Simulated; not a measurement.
# CsNdTe2 (R-3m): reference runs, part 2 of 2

The steps go on from the part before.

## 3. Single point, PBE, collinear spin, ferromagnetic start (atoms moved at random, drawn with an rms of 0.05 Å)

The input, input.yaml:

```yaml
crystal:
  lattice:
    - [2.3071, 1.332004806, 8.8463333333]
    - [-2.3071, 1.332004806, 8.8463333333]
    - [0.0, -2.6640096121, 8.8463333333]
  atoms:
    - { symbol: Nd, position: [-0.00125, -0.003319, 0.003264], spin: 3.0 }
    - { symbol: Cs, position: [0.502918, 0.503229, 0.488742] }
    - { symbol: Te, position: [0.736151, 0.716782, 0.737498] }
    - { symbol: Te, position: [0.274765, 0.267127, 0.265421] }
hamiltonian:
  xc: pbe
  pseudopotentials: { kind: paw }
magnetization:
  spin_polarized: true
kpoints:
  mp_grid: { grid: [7, 7, 7] }
scf:
  occupations: { method: fermi_dirac, width: 0.05 }
output:
  forces: true
  stress: true
  eigenvalues: true
```

Potentials or basis: built-in PAW.

The run is started by

```sh
> dft run input.yaml --threads 2 --pin off --max-ram 5120MiB --backend cpu --events-out ev --progress --plain --runs-dir out
```

The log of the run:

```text
Warning: where this run starts from atoms, the 4f shell of Nd (site 0, from 0) starts with a moment of 3.13 μB, by Hund's first rule and in the place of the 3.00 μB that the deck gives it, the electrons of either spin spread evenly over its orbitals. The first iterations hold it so, then one of them chooses the order of the orbitals in the run's own bands; that SCF has its whole band count from the start. To start from spheres of the given moment, with no order chosen, type scf.initial_density.shell_occupations: []
Warning: RAYON_NUM_THREADS=2 ignored (pool sized by the plan → 2); use --threads N
basis.fft_grid_basis auto: the FFT boxes are laid along the combinations [[1, 0, -1], [0, 1, -1], [0, 0, 1]] of the cell's own vectors, 4.614, 4.614 and 9.239 Å long. The dense box has 32×32×64 points. Along the cell's own vectors, as sized, it would have 64×64×64, 4.00 times as many. basis.fft_grid_basis: typed keeps the cell's own vectors: state it where this run's energies or levels are differenced outside the engine with another run's, or held beside a run that keeps those vectors.
band count auto-derived: 36 (N_el = 55.0; filled up to band 28; 35 by the electrons, moments and atoms)
Engine: dft, x86_64-unknown-linux-gnu
Pseudopotentials: kind: paw
Pseudopotential: Nd, paw, valence charge 14, recommended cutoff 420 eV (normal), Nd.paw
Pseudopotential: Cs, paw, valence charge 9, recommended cutoff 420 eV (normal), Cs.paw
Pseudopotential: Te, paw, valence charge 16, recommended cutoff 420 eV (normal), Te.paw
Functional definition: PBE
  parameter kappa = 0.804
  parameter beta = 0.06672455060314922
  exchange = pbe_x(kappa = kappa, mu = beta*pi^2/3)
  correlation = pbe_c(beta = beta)
Crystal: 4 atoms, lattice volume = 163.112 Å³
Basis set: ecut = 420 eV, 3209 PW (Γ), FFT grids on a1−a3, a2−a3, a3, exchange–correlation on 64×64×128 points (8 copies of the dense FFT grid, shifted against one another)
Bands: 36, of which v1, the nominal top of the filled ones, is band 28 counted from 1 (27 counted from 0)
Symmetry: 1 space group operations
Space group: P1 (ITA 1), of the structure as read, at distance tolerance 5.5e-5 Å
Magnetic group: BNS 1.1 (UNI 1), of the structure as read, at distance tolerance 5.5e-5 Å
k-points: 172 of 343 (time reversal used)
Non-local potential: Nd, projectors of the file, l = 0: 3, l = 1: 2, l = 2: 2, l = 3: 3
Non-local potential: Cs, projectors of the file, l = 0: 3, l = 1: 2, l = 2: 2, l = 3: 2
Non-local potential: Te, projectors of the file, l = 0: 2, l = 1: 2, l = 2: 2, l = 3: 2
PAW form: soft (Blöchl's): semilocal exchange-correlation on the pseudo side does not see the compensation charge
PAW one-centre angular grid: Nd, 590 points (default); XC on 64 Gauss nodes
PAW one-centre angular grid: Cs, 194 points (default); XC on 64 Gauss nodes
PAW one-centre angular grid: Te, 590 points (default); XC on 64 Gauss nodes
Initial density: superposition of atomic densities (chi_scale 0.1, normalization cell, long waves kept (reshape's long-wave potential 0.09 eV rms))
[... 16 lines left out ...]
SCF iter   9: F=—  HF=-26967.282043 eV  |F-HF|=—  |Δ(HF+E_count)|=         —  Δρ=8.37e-4 (↑8.37e-4 ↓3.33e-4)  dr2=1.36e-3  dr2_m=2.14e-4  M=3.000 μB ∫|m|=3.459 μB  β_m=0.82  ethr=3.00e-6  ⟨swp⟩=3.0  Hψ=27390  notcnv=0  defer=326
Mixer restart at iter 9: flushing history
SCF iter  10: F=—  HF=-26967.282471 eV  |F-HF|=—  |Δ(HF+E_count)|=   4.28e-4  Δρ=4.87e-4 (↑4.87e-4 ↓1.19e-4)  dr2=8.67e-4  dr2_m=1.06e-4  M=3.000 μB ∫|m|=3.447 μB  β_m=0.78  ethr=2.48e-6  ⟨swp⟩=2.0  Hψ=24418  notcnv=0  defer=326
SCF iter  11: F=—  HF=-26967.282289 eV  |F-HF|=—  |Δ(HF+E_count)|=   1.82e-4  Δρ=1.55e-4 (↑1.55e-4 ↓8.96e-5)  dr2=2.58e-4  dr2_m=4.78e-6  M=3.000 μB ∫|m|=3.449 μB  β_m=0.78  ethr=1.58e-6  ⟨swp⟩=2.0  Hψ=23922  notcnv=0  defer=326
SCF iter  12: F=—  HF=-26967.282328 eV  |F-HF|=—  |Δ(HF+E_count)|=   3.90e-5  Δρ=9.30e-5 (↑9.30e-5 ↓5.06e-5)  dr2=1.24e-4  dr2_m=1.46e-6  M=3.000 μB ∫|m|=3.449 μB  β_m=0.89  ethr=4.69e-7  ⟨swp⟩=1.9  Hψ=13555  notcnv=0  defer=326
SCF iter  13: F=—  HF=-26967.282345 eV  |F-HF|=—  |Δ(HF+E_count)|=   1.72e-5  Δρ=3.62e-5 (↑3.62e-5 ↓2.02e-5)  dr2=1.99e-5  dr2_m=2.17e-7  M=3.000 μB ∫|m|=3.450 μB  β_m=0.93  ethr=2.26e-7  ⟨swp⟩=2.0  Hψ=21845  notcnv=0  defer=326
SCF iter  14: F=—  HF=-26967.252348 eV  |F-HF|=—  |Δ(HF+E_count)|=   3.00e-2  Δρ=3.66e-5 (↑3.66e-5 ↓9.98e-6)  dr2=4.08e-6  dr2_m=4.17e-7  M=3.000 μB ∫|m|=3.450 μB  β_m=0.96  ethr=3.62e-8  ⟨swp⟩=2.0  Hψ=22205  notcnv=0  defer=326
SCF iter  15: F=—  HF=-26967.252351 eV  |F-HF|=—  |Δ(HF+E_count)|=   2.34e-6  Δρ=1.16e-5 (↑1.16e-5 ↓5.77e-6)  dr2=1.47e-6  dr2_m=2.60e-8  M=3.000 μB ∫|m|=3.450 μB  β_m=0.97  ethr=7.42e-9  ⟨swp⟩=2.0  Hψ=18723  notcnv=0  defer=326
SCF iter  16: F=—  HF=-26967.252351 eV  |F-HF|=—  |Δ(HF+E_count)|=   2.16e-7  Δρ=4.41e-6 (↑4.41e-6 ↓2.52e-6)  dr2=2.15e-7  dr2_m=3.85e-9  M=3.000 μB ∫|m|=3.450 μB  β_m=0.99  ethr=2.67e-9  ⟨swp⟩=2.0  Hψ=15744  notcnv=0  defer=326
SCF iter  17: F=—  HF=-26967.252351 eV  |F-HF|=—  |Δ(HF+E_count)|=   1.31e-7  Δρ=1.91e-6 (↑1.91e-6 ↓8.17e-7)  dr2=1.43e-8  dr2_m=1.00e-9  M=3.000 μB ∫|m|=3.450 μB  β_m=0.98  ethr=3.91e-10  ⟨swp⟩=2.0  Hψ=22116  notcnv=0  defer=326
SCF iter  18: F=-26967.252351 eV  HF=-26967.252351 eV  |F-HF|=2.38e-9  |Δ(HF+E_count)|=   1.75e-8  Δρ=1.00e-6 (↑1.00e-6 ↓4.24e-7)  dr2=4.22e-9  dr2_m=2.80e-10  M=3.000 μB ∫|m|=3.450 μB  ethr=2.61e-11  ⟨swp⟩=7.0  Hψ=52068  notcnv=0
SCF 1 converged in 18 iterations: F = -26967.252351 eV  dr2 = 4.22e-9
SCF converged after 18 iterations
Magnetization: 3.0001 μB (29.0001 up, 25.9999 down)
Absolute magnetization: 3.4504 μB (∫|ρ↑−ρ↓|, with the PAW one-centre terms)
Spin contamination: 0.0695 ħ² per cell (⟨S²⟩ above its minimum at these occupations)
Per-site moments (μB) at R_I (Å): [(3.1528698194363822, 1.288204936491932), (-0.006793965337231717, 1.5433034807840476), (-0.06953727619740172, 1.288204936491932), (-0.07163354744645252, 1.2930711935491281)]
Free energy (F): -26967.252351 eV
Harris-Foulkes:  -26967.252351 eV  (|F-HF|=2.38e-9)
Internal energy: -26967.251381 eV  (E = F + TS)
E sigma→0 (E₀):  -26967.251866 eV
Entropy (-TS):   -0.000970 eV (-0.243 meV/atom)
Fermi energy:    7.124336 eV
--- Per-component energies (eV) ---
  E_band       = -650.355456
  E_kinetic    = 863.506924
  E_local      = -4864.146512  (includes V_loc(G=0)·N_el)
  E_nonlocal   = -539.458683
  E_hartree    = 2639.269975
  E_xc         = -648.486951
  E_vxc        = -578.640594  (∫ρ·V_xc dr)
  E_paw        = -20196.729847  (= ΣΔE_a)
  E_vpaw       = -810.159950  (= ΣTr[D̂ρ^β])
  E_aug_tail   = -0.000360  (compensation charges beyond the density's cutoff)
  E_ewald      = -4221.205927
  E_smearing   = -0.000970  (= −TS)
  E_closure    = 0.000000  (closes the sum)
  Σ components = -26967.252351   (vs F -26967.252351, Δ=0.00e0)
--- Forces (eV/Å), atoms counted from 1 ---
  atom   1  Nd     0.12195168     0.03144032    -0.03401814
  atom   2  Cs     0.02675420    -0.04524741     0.07931705
  atom   3  Te    -0.12206631     0.08712344     0.16545817
  atom   4  Te    -0.02664030    -0.07331565    -0.21075646
  max |Σ_I F_I| component: 7.35e-7 eV/Å
--- Stress (GPa, compression-positive) ---
        1.672442      -0.048825      -0.105549
       -0.048782       1.507485       0.155625
       -0.105535       0.155626       1.216288
  P = ⅓ Tr σ = 1.4654 GPa (14.654 kbar)
--- Band table (eV; the first three rows and the last of 344) ---
  k-point 0 ↑: bands = ["-29.9908", "-28.3330", "-28.3324", "-28.3239", "-28.3210", "-28.3201", "-28.3127", "-28.3120", "-28.3043", "-28.3005", "-28.2995", "-14.5588", "-11.2438", "-11.1280", "-11.1235", "-3.1202", "-2.7705", "-1.2364", "-1.2358", "-1.0081", "4.3151", "5.4844", "5.5048", "6.3991", "6.5835", "6.5861", "6.6493", "6.6567", "6.6988", "7.8066", "7.9546", "8.0612", "8.0617", "9.2479", "9.4685", "9.4968"]
  k-point 1 ↑: bands = ["-29.9906", "-28.3329", "-28.3322", "-28.3238", "-28.3210", "-28.3201", "-28.3123", "-28.3120", "-28.3042", "-28.3004", "-28.2995", "-14.5510", "-11.2355", "-11.1535", "-11.1331", "-3.0338", "-2.7417", "-1.3202", "-1.2597", "-1.0631", "4.5110", "5.3468", "5.5340", "6.1037", "6.4364", "6.4897", "6.6349", "6.6517", "6.7109", "7.7002", "7.8196", "7.8674", "7.8735", "9.3322", "9.6516", "9.8675"]
  k-point 2 ↑: bands = ["-29.9901", "-28.3328", "-28.3314", "-28.3237", "-28.3209", "-28.3200", "-28.3120", "-28.3113", "-28.3041", "-28.3002", "-28.2995", "-14.5334", "-11.2302", "-11.2052", "-11.1456", "-2.8610", "-2.6699", "-1.4712", "-1.3122", "-1.1735", "4.7318", "5.0816", "5.4600", "5.6281", "6.2473", "6.3267", "6.6284", "6.7039", "6.7564", "7.5168", "7.6647", "7.6868", "7.8447", "9.0922", "10.2610", "10.4102"]
  k-point 171 ↓: bands = ["-28.5995", "-28.3440", "-28.3377", "-28.3354", "-28.3331", "-28.3324", "-28.3244", "-28.3161", "-28.3135", "-28.3119", "-28.3019", "-14.5228", "-10.2504", "-10.1433", "-10.0939", "-2.8759", "-2.5242", "-1.5863", "-1.3571", "-1.2586", "4.4309", "5.0431", "5.6059", "5.7085", "6.1466", "6.2670", "8.8068", "8.8828", "8.9694", "9.0014", "9.0705", "9.5972", "9.6329", "9.7582", "10.4232", "11.0870"]
```

It took 2.4 min on 2 threads of Intel Xeon Platinum 8488C (Sapphire Rapids), shared host; peak memory 1.6 GiB.

What came out:

- Free energy: -26967.2524 eV
- Pressure: 1.5 GPa
- Band gap on the k mesh: 0.61 eV, indirect (least direct gap 0.62 eV)
- Net moment: 3.00 μB per cell
- Absolute moment: 3.45 μB per cell
- Site moments: Nd +3.15; Cs -0.01; Te -0.07 μB

Caveat: the magnetic or orbital state may not be the lowest; odd divisions of the mesh miss points on the zone boundary, where band edges often lie, so the gap on the mesh can be too wide; spin-orbit coupling is left out, which moves the levels of the heavy elements; without U or exact exchange the f levels are misplaced, which can shift volumes. A k mesh can miss the band edges.
